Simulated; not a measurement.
# Hf2Cu: response to strain

Aim: deform Hf2Cu (equal xx and yy strain of -1 %) and compute stress, forces and field gradients with LAPW, PAW and all-electron datasets made for the crystal.

Program: an electronic-structure code. Level of theory: DFT PBEsol, scalar-relativistic. These are calculated values, not measurements.

## 1. The structure to begin with

It takes space group I4/mmm (No. 139, tetragonal). The conventional cell has a = 3.170 Å, b = 3.170 Å, c = 11.133 Å, α = 90.00°, β = 90.00°, γ = 90.00°. Hf (site symmetry 4mm) has 4 Cu at 2.86 Å and 8 Hf at 3.01 to 3.17 Å in its first shell of neighbours. Cu (site symmetry 4/mmm) is surrounded by 8 Hf at 2.86 Å and 4 Cu at 3.17 Å.

As a file:

```cif
data_structure
_symmetry_space_group_name_H-M 'P 1'
_symmetry_Int_Tables_number 1
_cell_length_a 6.0009
_cell_length_b 6.0009
_cell_length_c 6.0009
_cell_angle_alpha 149.375
_cell_angle_beta 149.375
_cell_angle_gamma 43.860
_cell_volume 55.92
loop_
_atom_site_label
_atom_site_type_symbol
_atom_site_fract_x
_atom_site_fract_y
_atom_site_fract_z
_atom_site_occupancy
Hf1 Hf 0.34000 0.34000 0.00000 1
Hf2 Hf 0.66000 0.66000 0.00000 1
Cu1 Cu 0.00000 0.00000 0.00000 1
```

Atoms are numbered in the order of the input: Hf1, Hf2, Cu3.

## 2. After the deformation

Space group I4/mmm before, I4/mmm after.

## 3. LAPW, all electrons

input.yaml reads:

```yaml
crystal:
  lattice:
    - [-1.5689025, 1.5689025, 5.56665]
    - [1.5689025, -1.5689025, 5.56665]
    - [1.5689025, 1.5689025, -5.56665]
  atoms:
    - { symbol: Hf, position: [0.34, 0.34, 0.0] }
    - { symbol: Hf, position: [0.66, 0.66, 0.0] }
    - { symbol: Cu, position: [0.0, 0.0, 0.0] }
kpoints:
  mp_grid: { grid: [16, 16, 16] }
  band_path:
    path:
      - [0.0, 0.0, 0.0]
      - [0.0, 0.0, 0.5]
      - [0.25, 0.25, 0.25]
      - [0.0, 0.5, 0.0]
      - [0.0, 0.0, 0.0]
      - [0.5, 0.5, -0.5]
      - [0.2698583923, 0.7301416077, -0.2698583923]
      - [-0.2698583923, 0.2698583923, 0.2698583923]
      - [0.0, 0.0, 0.0]
    npoints: 5
scf:
  occupations: { method: fermi_dirac, width: 0.03 }
hamiltonian:
  xc: pbesol
  pseudopotentials: { kind: all_electron, lapw: { basis_error: 0.001 } }
output:
  forces: true
  stress: true
  eigenvalues: true
```

The run is started by

```sh
$ dft run input.yaml --threads 1 --pin off --max-ram 4096MiB --backend cpu --events-out ev --progress --plain --runs-dir out
```

Log, shortened:

```text
LAPW: plane waves up to 8.090 Å⁻¹, error target 1.0e-3 eV per atom; small_component_spin mean_spin; Cu in spheres of 1.372 Å, 19 of its electrons in bands, Dirac shells []; Hf in spheres of 1.474 Å, 36 of its electrons in bands, Dirac shells []
[...]
Pseudopotentials: kind: all_electron
Pseudopotential: Hf, LAPW, valence charge 36, Koelling and Harmon's equation, gaussian nucleus
Pseudopotential: Cu, LAPW, valence charge 19, Koelling and Harmon's equation, gaussian nucleus
Functional definition: PBEsol
[...]
Crystal: 3 atoms, lattice volume = 54.808 Å³
Basis set: ecut = 249.34258963628258 eV, 487 PW (Γ), FFT grids on a1+a3, a2+a3, a3, exchange–correlation at level 2
Bands: 55, of which v1, the nominal top of the filled ones, is band 46 counted from 1 (45 counted from 0)
Symmetry: 16 space group operations
Space group: I4/mmm (ITA 139), of the structure as read, at distance tolerance 3.8e-5 Å
k-points: 349 of 4096
[...]
SCF iter   1: F=—  HF=-865256.434646 eV  |F-HF|=—  |Δ(HF+E_count)|=         —  Δρ=1.04e-1  dr2=2.15e1  ethr=2.36e-2  ⟨swp⟩=2.0  Hψ=116992  notcnv=0
[...]
the basis was enlarged: its passes take 804.3 KiB over the memory plan, 1 of 1 planned eigensolver slots
[...]
SCF iter  15: F=-865252.199214 eV  HF=-865252.199214 eV  |F-HF|=2.54e-8  |Δ(HF+E_count)|=   2.46e-8  Δρ=3.12e-6  dr2=7.36e-9  ethr=3.63e-11  ⟨swp⟩=2.0  Hψ=57143  notcnv=0
[...]
NSCF: frozen V_eff on 41 k-points
SCF converged after 15 iterations
Free energy (F): -865252.199214 eV
[...]
E sigma→0 (E₀):  -865252.197128 eV
Entropy (-TS):   -0.004172 eV (-1.391 meV/atom)
Fermi energy:    20.001155 eV
[...]
--- Forces (eV/Å), atoms counted from 1 ---
  atom   1  Hf     0.00000000     0.00000000     0.75917972
  atom   2  Hf    -0.00000000     0.00000000    -0.75917972
  atom   3  Cu     0.00000000     0.00000000    -0.00000000
[...]
--- Stress (GPa, compression-positive) ---
       -0.488952       0.000000      -0.000000
        0.000000      -0.488952       0.000000
       -0.000000       0.000000      -0.732135
  P = ⅓ Tr σ = -0.5700 GPa (-5.700 kbar)
--- Band table (eV; the first three rows and the last of 349) ---
[...]
```

Wall time 4.7 min (1 thread of AMD EPYC 7R43 (Zen 3), shared host); peak memory 2.1 GiB.

In short: pressure -0.57 GPa; no gap; largest force 0.759 eV/Å.

## 4. PAW with frozen cores

input.yaml reads:

```yaml
crystal:
  lattice:
    - [-1.5689025, 1.5689025, 5.56665]
    - [1.5689025, -1.5689025, 5.56665]
    - [1.5689025, 1.5689025, -5.56665]
  atoms:
    - { symbol: Hf, position: [0.34, 0.34, 0.0] }
    - { symbol: Hf, position: [0.66, 0.66, 0.0] }
    - { symbol: Cu, position: [0.0, 0.0, 0.0] }
kpoints:
  mp_grid: { grid: [16, 16, 16] }
scf:
  occupations: { method: fermi_dirac, width: 0.03 }
hamiltonian:
  xc: pbesol
  pseudopotentials: { kind: paw }
output:
  forces: true
  stress: true
  eigenvalues: true
  efg: { contact_densities: true }
```

The run is started by

```sh
$ dft run input.yaml --threads 1 --pin off --max-ram 4096MiB --backend cpu --events-out ev --progress --plain --runs-dir out
```

Log, shortened:

```text
[...]
Hf: output.efg is read without spin–orbit coupling, which moves field gradients at and beside such atoms by some per cent and up to a factor of two; PAW files take it under magnetization.noncollinear and magnetization.spin_orbit
[...]
Pseudopotentials: kind: paw
Pseudopotential: Hf, paw, valence charge 26, recommended cutoff 420 eV (normal)
Pseudopotential: Cu, paw, valence charge 19, recommended cutoff 420 eV (normal)
[... 1 set-up line as earlier in the session ...]
[...]
Crystal: 3 atoms, lattice volume = 54.808 Å³
Basis set: ecut = 420 eV, 1087 PW (Γ), FFT grids on a1+a3, a2+a3, a3, exchange–correlation on 48×48×90 points (8 copies of the dense FFT grid, shifted against one another)
Bands: 43, of which v1, the nominal top of the filled ones, is band 36 counted from 1 (35 counted from 0)
[... 1 set-up line as earlier in the session ...]
[...]
  atom   1  Hf     0.00000000    -0.00000000     0.75818338
  atom   2  Hf     0.00000000     0.00000000    -0.75818338
  atom   3  Cu    -0.00000000     0.00000000    -0.00000000
[...]
--- Stress (GPa, compression-positive) ---
       -0.514972       0.000000       0.000000
        0.000000      -0.514972       0.000000
       -0.000000      -0.000000      -0.755548
  P = ⅓ Tr σ = -0.5952 GPa (-5.952 kbar)
--- PAW observables at the nuclei: V_zz in 10²¹ V/m², potentials from the cell's mean, atoms counted from 1 ---
  atom   1  Hf V_zz =    +1.589636   η = 0.0000   by run symmetry: allowed
            electrostatic potential = -14183.557929 V   contact ρ = 7519152.638313 e/Å³
  atom   2  Hf V_zz =    +1.589636   η = 0.0000   by run symmetry: allowed
            electrostatic potential = -14183.557929 V   contact ρ = 7519152.638313 e/Å³
  atom   3  Cu V_zz =    -3.972315   η = 0.0000   by run symmetry: allowed
            electrostatic potential = -3764.434821 V   contact ρ = 147269.209400 e/Å³
--- Band table (eV; the first three rows and the last of 349) ---
[...]
```

Run time: 31 s. Hardware: 1 thread of AMD EPYC 7R43 (Zen 3), shared host; peak memory 0.9 GiB.

Read from it: pressure -0.60 GPa; no gap; largest force 0.758 eV/Å; Vzz Hf1 1.59 (η = 0.00), Cu3 -3.97 (η = 0.00) (10²¹ V/m²).

## 5. Datasets made for this crystal

Changes to input.yaml since step 4:

```diff
@@ -15,3 +15,3 @@
   xc: pbesol
-  pseudopotentials: { kind: paw }
+  pseudopotentials: { kind: all_electron, datasets: crystal }
 output:
```

The run is started by

```sh
$ dft run input.yaml --threads 1 --pin off --max-ram 4096MiB --backend cpu --events-out ev --progress --plain --runs-dir out
```

Log, shortened:

```text
[...]
band count auto-derived: 45 (N_el = 71.0; filled up to band 36; 43 by the electrons, moments and atoms)
Hf: output.efg is read without spin–orbit coupling, which moves field gradients at and beside such atoms by some per cent and up to a factor of two; PAW files take it under magnetization.noncollinear and magnetization.spin_orbit
[...]
[... 1 set-up line as earlier in the session ...]
Pseudopotential: Hf, paw, valence charge 26, recommended cutoff 400 eV (normal), Koelling and Harmon's equation, gaussian nucleus
Pseudopotential: Cu, paw, valence charge 19, recommended cutoff 400 eV (normal), Koelling and Harmon's equation, gaussian nucleus
[... 1 set-up line as earlier in the session ...]
[...]
Crystal: 3 atoms, lattice volume = 54.808 Å³
Basis set: ecut = 400 eV, 983 PW (Γ), FFT grids on a1+a3, a2+a3, a3, exchange–correlation on 48×48×80 points (8 copies of the dense FFT grid, shifted against one another)
[...]
  atom   1  Hf    -0.00000000     0.00000000     0.75910411
  atom   2  Hf     0.00000000     0.00000000    -0.75910411
  atom   3  Cu    -0.00000000     0.00000000     0.00000000
[...]
--- Stress (GPa, compression-positive) ---
       -0.489690       0.000000       0.000000
        0.000000      -0.489690      -0.000000
       -0.000000       0.000000      -0.732242
  P = ⅓ Tr σ = -0.5705 GPa (-5.705 kbar)
--- PAW observables at the nuclei: V_zz in 10²¹ V/m², potentials from the cell's mean, atoms counted from 1 ---
  atom   1  Hf V_zz =    +1.657220   η = 0.0000   by run symmetry: allowed
            electrostatic potential = -14180.865106 V   contact ρ = 7515640.032876 e/Å³
  atom   2  Hf V_zz =    +1.657220   η = 0.0000   by run symmetry: allowed
            electrostatic potential = -14180.865106 V   contact ρ = 7515640.032876 e/Å³
  atom   3  Cu V_zz =    -4.066391   η = 0.0000   by run symmetry: allowed
            electrostatic potential = -3762.957889 V   contact ρ = 147339.599206 e/Å³
--- Band table (eV; the first three rows and the last of 349) ---
[...]
```

Run time: 3.5 min. Hardware: 1 thread of AMD EPYC 7R43 (Zen 3), shared host; peak memory 2.5 GiB.

In short: pressure -0.57 GPa; no gap; largest force 0.759 eV/Å; Vzz Hf1 1.66 (η = 0.00), Cu3 -4.07 (η = 0.00) (10²¹ V/m²).

## 6. Side by side

Stress (GPa, compression positive):

| method | xx | yy | zz | yz | xz | xy |
| --- | --- | --- | --- | --- | --- | --- |
| LAPW | -0.49 | -0.49 | -0.73 | 0.00 | 0.00 | 0.00 |
| PAW | -0.51 | -0.51 | -0.76 | 0.00 | 0.00 | 0.00 |
| crystal datasets | -0.49 | -0.49 | -0.73 | 0.00 | 0.00 | 0.00 |

Forces (eV/Å):

| atom | LAPW x | LAPW y | LAPW z | PAW x | PAW y | PAW z | crystal datasets x | crystal datasets y | crystal datasets z |
| --- | --- | --- | --- | --- | --- | --- | --- | --- | --- |
| Hf1 | 0.000 | 0.000 | 0.759 | 0.000 | 0.000 | 0.758 | 0.000 | 0.000 | 0.759 |
| Hf2 | 0.000 | 0.000 | -0.759 | 0.000 | 0.000 | -0.758 | 0.000 | 0.000 | -0.759 |
| Cu3 | 0.000 | 0.000 | 0.000 | 0.000 | 0.000 | 0.000 | 0.000 | 0.000 | 0.000 |

```
          method  pressure (GPa)  largest force (eV/Å)  Vzz Hf1 (10²¹ V/m²)  Vzz Cu3 (10²¹ V/m²)  SCF cycles, by the record's count
            LAPW           -0.57                 0.759                    –                    –                                 15
             PAW           -0.60                 0.758                 1.59                -3.97                                  8
crystal datasets           -0.57                 0.759                 1.66                -4.07                                 14
```

## 7. Results

| quantity | value |
| --- | --- |
| pressure | LAPW -0.57, PAW -0.60, crystal datasets -0.57 GPa |
| largest shear or deviatoric stress (LAPW) | 0.16 GPa |

**Reading.** The largest part of the stress beyond the pressure is 0.16 GPa in size, in the zz component; the atoms are carried along and not relaxed. No run of the undeformed cell stands beside it, so pressure and stress hold what the given cell had before the change, as far as its symmetry allows. PAW: stress within 0.03 GPa of LAPW, forces within 1 meV/Å. Crystal datasets: stress within 0.01 GPa of LAPW, forces within 1 meV/Å. Spin-orbit coupling is left out, though the cell holds Hf; in elements this heavy it can shift bands and gaps by tenths of an eV.
